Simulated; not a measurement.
# MnIr3: energies, forces and stress near the listed structure, part 3 of 4

Aim: see how energy, forces, stress and gap of MnIr3 answer to swapped elements. Nothing is relaxed unless a step says so.

DFT PBEsol, scalar-relativistic, plane waves, PAW.

### Step 4. Substitution of an element, cell strained: Ir → Ta, first probe

The change: Ta takes all sites of Ir, and lengths are scaled by 1.093 as a first guess of the size; strain xx, yy, zz, yz, xz, xy = +1.7, +1.7, -1.3, +0.0, +0.0, +0.0 %; atoms moved by 0.25 Å root mean square, at most 0.29 Å.

input.yaml

```yaml
crystal:
  lattice:
    - [6.0789535369, 0.0, 0.0]
    - [-3.0394767685, 5.2645281914, 0.0]
    - [0.0, 0.0, 4.6683967659]
  atoms:
    - { symbol: Mn, position: [0.3333333333, 0.6666666667, 0.75], spin: 4.0 }
    - { symbol: Mn, position: [0.6666666667, 0.3333333333, 0.25], spin: 4.0 }
    - { symbol: Ta, position: [0.1377083689, 0.2754167377, 0.25] }
    - { symbol: Ta, position: [0.7245832623, 0.8622916311, 0.25] }
    - { symbol: Ta, position: [0.1377083689, 0.8622916311, 0.25] }
    - { symbol: Ta, position: [0.8622916311, 0.7245832623, 0.75] }
    - { symbol: Ta, position: [0.2754167377, 0.1377083689, 0.75] }
    - { symbol: Ta, position: [0.8622916311, 0.1377083689, 0.75] }
basis:
  ecutwfc: 420
kpoints:
  mp_grid: { grid: [3, 3, 4] }
hamiltonian:
  xc: pbesol
scf:
  occupations: { method: gaussian, width: 0.1 }
  lower_state_search: "off"
output:
  forces: true
  stress: true
  eigenvalues: true
  populations: true
magnetization:
  spin_polarized: true
```

Command:

```
$ dft run input.yaml --threads 1 --pin off --max-ram 2560MiB --backend cpu --events-out ev --progress --plain --runs-dir out
```

What it wrote:

```text
[... 42 lines left out ...]
SCF 1 converged in 12 iterations: F = -66568.936709 eV  dr2 = 4.75e-8
SCF converged after 12 iterations
Magnetization: 8.6643 μB (58.3322 up, 49.6678 down)
Absolute magnetization: 9.0595 μB (∫|ρ↑−ρ↓|, with the PAW one-centre terms)
Spin contamination: 0.5659 ħ² per cell (⟨S²⟩ above its minimum at these occupations)
Per-site moments (μB) at R_I (Å): [(3.9161059432811833, 1.26007678857302), (3.9161059432811856, 1.2600767885730202), (0.08244324820376576, 1.0359394352805595), (0.08244324820376497, 1.03593943528056), (0.0824432482037651, 1.0359394352805595), (0.08244324820376596, 1.0359394352805595), (0.08244324820376513, 1.0359394352805598), (0.08244324820376525, 1.0359394352805595)]
Free energy (F): -66568.936709 eV
Harris-Foulkes:  -66568.936709 eV  (|F-HF|=4.27e-8)
Internal energy: -66568.895084 eV  (E = F + TS)
E sigma→0 (E₀):  -66568.915896 eV
Entropy (-TS):   -0.041624 eV (-5.203 meV/atom)
Fermi energy:    16.206530 eV
--- Per-component energies (eV) ---
  E_band       = -1268.585662
  E_kinetic    = 2809.766275
  E_local      = -8478.155816  (includes V_loc(G=0)·N_el)
  E_nonlocal   = 614.724913
  E_hartree    = 3296.801201
  E_xc         = -1524.672867
  E_vxc        = -1508.951819  (∫ρ·V_xc dr)
  E_paw        = -52186.601714  (= ΣΔE_a)
  E_vpaw       = -1299.583733  (= ΣTr[D̂ρ^β])
  E_aug_tail   = 0.000909  (compensation charges beyond the density's cutoff)
  E_ewald      = -11102.379165
  E_core_change = 1.621179  (= ΣΔE_core)
  E_smearing   = -0.041624  (= −TS)
  E_closure    = -0.000000  (closes the sum)
  Σ components = -66568.936709   (vs F -66568.936709, Δ=0.00e0)
--- Forces (eV/Å), atoms counted from 1 ---
  atom   1  Mn     0.00000000    -0.00000000     0.00000000
  atom   2  Mn    -0.00000000     0.00000000    -0.00000000
  atom   3  Ta    -0.00000000     5.60001333     0.00000000
  atom   4  Ta    -4.84975381    -2.80000667    -0.00000000
  atom   5  Ta     4.84975381    -2.80000667    -0.00000000
  atom   6  Ta     0.00000000    -5.60001333    -0.00000000
  atom   7  Ta     4.84975381     2.80000667     0.00000000
  atom   8  Ta    -4.84975381     2.80000667     0.00000000
  max |Σ_I F_I| component: 4.44e-15 eV/Å
--- Stress (GPa, compression-positive) ---
        8.098644      -0.000000      -0.000000
       -0.000000       8.098644      -0.000000
       -0.000000      -0.000000      13.631903
  P = ⅓ Tr σ = 9.9431 GPa (99.431 kbar)
--- Band table (eV; the first three rows and the last of 18) ---
  k-point 0 ↑: bands = ["-64.7380", "-64.7379", "-51.1243", "-50.9511", "-50.8969", "-50.8969", "-50.8113", "-50.8113", "-33.6576", "-33.6571", "-33.5567", "-33.5567", "-33.5561", "-33.5561", "-18.8204", "-18.5500", "-18.4772", "-17.9807", "-17.9807", "-17.9184", "-17.9184", "-17.8980", "-17.8980", "-17.2611", "-17.1031", "-17.1031", "-16.9274", "-16.9274", "-16.9237", "-16.9237", "-16.9106", "-16.8552", "8.4443", "11.6330", "11.9343", "12.1567", "12.2524", "12.2524", "12.2625", "12.4652", "12.4652", "12.9547", "12.9547", "13.7159", "13.7159", "14.0319", "14.5539", "14.5539", "14.7125", "14.7625", "14.7679", "14.7679", "15.3332", "15.3332", "15.7507", "15.7507", "16.2828", "16.5543", "16.5543", "16.7335", "16.7847", "16.7847", "17.1613", "18.9915", "18.9915", "19.9699", "19.9699", "20.1841", "20.2491", "20.2640"]
  k-point 1 ↑: bands = ["-64.7380", "-64.7379", "-51.0993", "-50.9768", "-50.8844", "-50.8844", "-50.8239", "-50.8239", "-33.6576", "-33.6572", "-33.5566", "-33.5566", "-33.5562", "-33.5562", "-18.7978", "-18.6590", "-18.1967", "-18.1967", "-18.1907", "-18.0406", "-18.0406", "-17.5452", "-17.5452", "-17.2038", "-17.1371", "-17.1236", "-17.1236", "-16.9296", "-16.9296", "-16.9168", "-16.8972", "-16.8972", "9.0959", "11.0376", "11.8568", "11.8834", "11.8834", "12.1471", "12.5723", "12.5723", "13.3628", "13.3711", "13.3711", "13.4029", "13.4253", "13.4253", "14.2476", "14.4848", "14.5557", "14.5557", "14.6876", "14.6876", "15.0001", "15.0001", "15.6059", "15.6059", "16.4549", "16.7004", "16.7004", "16.9516", "17.1066", "17.1066", "17.9645", "18.9420", "18.9420", "19.5009", "19.5009", "19.6423", "20.1337", "20.4350"]
  k-point 2 ↑: bands = ["-64.7379", "-64.7379", "-51.0384", "-51.0384", "-50.8542", "-50.8542", "-50.8542", "-50.8542", "-33.6575", "-33.6575", "-33.5564", "-33.5564", "-33.5564", "-33.5564", "-18.7397", "-18.7397", "-18.2106", "-18.2106", "-18.2106", "-18.2106", "-17.6657", "-17.6657", "-17.2306", "-17.2306", "-17.2306", "-17.2306", "-17.0625", "-17.0625", "-16.9160", "-16.9160", "-16.9160", "-16.9160", "10.6637", "10.6637", "11.2979", "11.2979", "12.0996", "12.0996", "12.0996", "12.0996", "13.3869", "13.3869", "13.3869", "13.3869", "13.5397", "13.5397", "14.3556", "14.3556", "14.5938", "14.5938", "14.5938", "14.5938", "15.2474", "15.2474", "15.2474", "15.2474", "16.7730", "16.7730", "16.7730", "16.7730", "17.0136", "17.0136", "18.8240", "18.8240", "19.5358", "19.5358", "19.5358", "19.5358", "19.9038", "19.9038"]
  k-point 8 ↓: bands = ["-60.7016", "-60.7016", "-50.9915", "-50.9915", "-50.8123", "-50.8123", "-50.8106", "-50.8106", "-29.6768", "-29.6768", "-29.5930", "-29.5930", "-29.5929", "-29.5929", "-18.6186", "-18.6186", "-18.1387", "-18.1387", "-18.1363", "-18.1363", "-17.5996", "-17.5996", "-17.1820", "-17.1820", "-17.1703", "-17.1703", "-17.0328", "-17.0328", "-16.8962", "-16.8962", "-16.8824", "-16.8824", "11.8783", "11.8783", "12.2953", "12.2953", "12.9534", "12.9534", "13.2664", "13.2664", "13.4913", "13.4913", "14.6568", "14.6568", "14.9708", "14.9708", "15.2872", "15.2872", "15.6830", "15.6830", "15.9728", "15.9728", "16.7179", "16.7179", "16.9069", "16.9069", "17.1058", "17.1058", "17.3486", "17.3486", "17.4056", "17.4056", "18.9442", "18.9442", "19.8372", "19.8372", "20.3726", "20.3726", "20.4873", "20.4873"]
--- Löwdin populations: 8 sites ---
  site symbol       q [e]    m [muB]
     0     Mn     14.3671     4.0466
     1     Mn     14.3671     4.0466
     2     Ta     13.0733     0.0884
     3     Ta     13.0733     0.0884
     4     Ta     13.0733     0.0884
     5     Ta     13.0733     0.0884
     6     Ta     13.0733     0.0884
     7     Ta     13.0733     0.0884
  spilling = 0.007647 (of n_electrons = 108.000000)
```

Run time: 6.4 s. Hardware: 1 thread of AMD EPYC 9R45 (Zen 5), shared host; peak memory 0.57 GiB.

Site by site:

```tsv
atom	moment in the atom's sphere (μB)	Löwdin electrons
Mn1	3.92	14.37
Mn2	3.92	14.37
Ta3	0.08	13.07
Ta4	0.08	13.07
Ta5	0.08	13.07
Ta6	0.08	13.07
Ta7	0.08	13.07
Ta8	0.08	13.07
```

The Löwdin counts miss 0.83 of the 108 electrons, which the atomic orbitals do not span, so they are no charges.

[end of part 3 of 4]
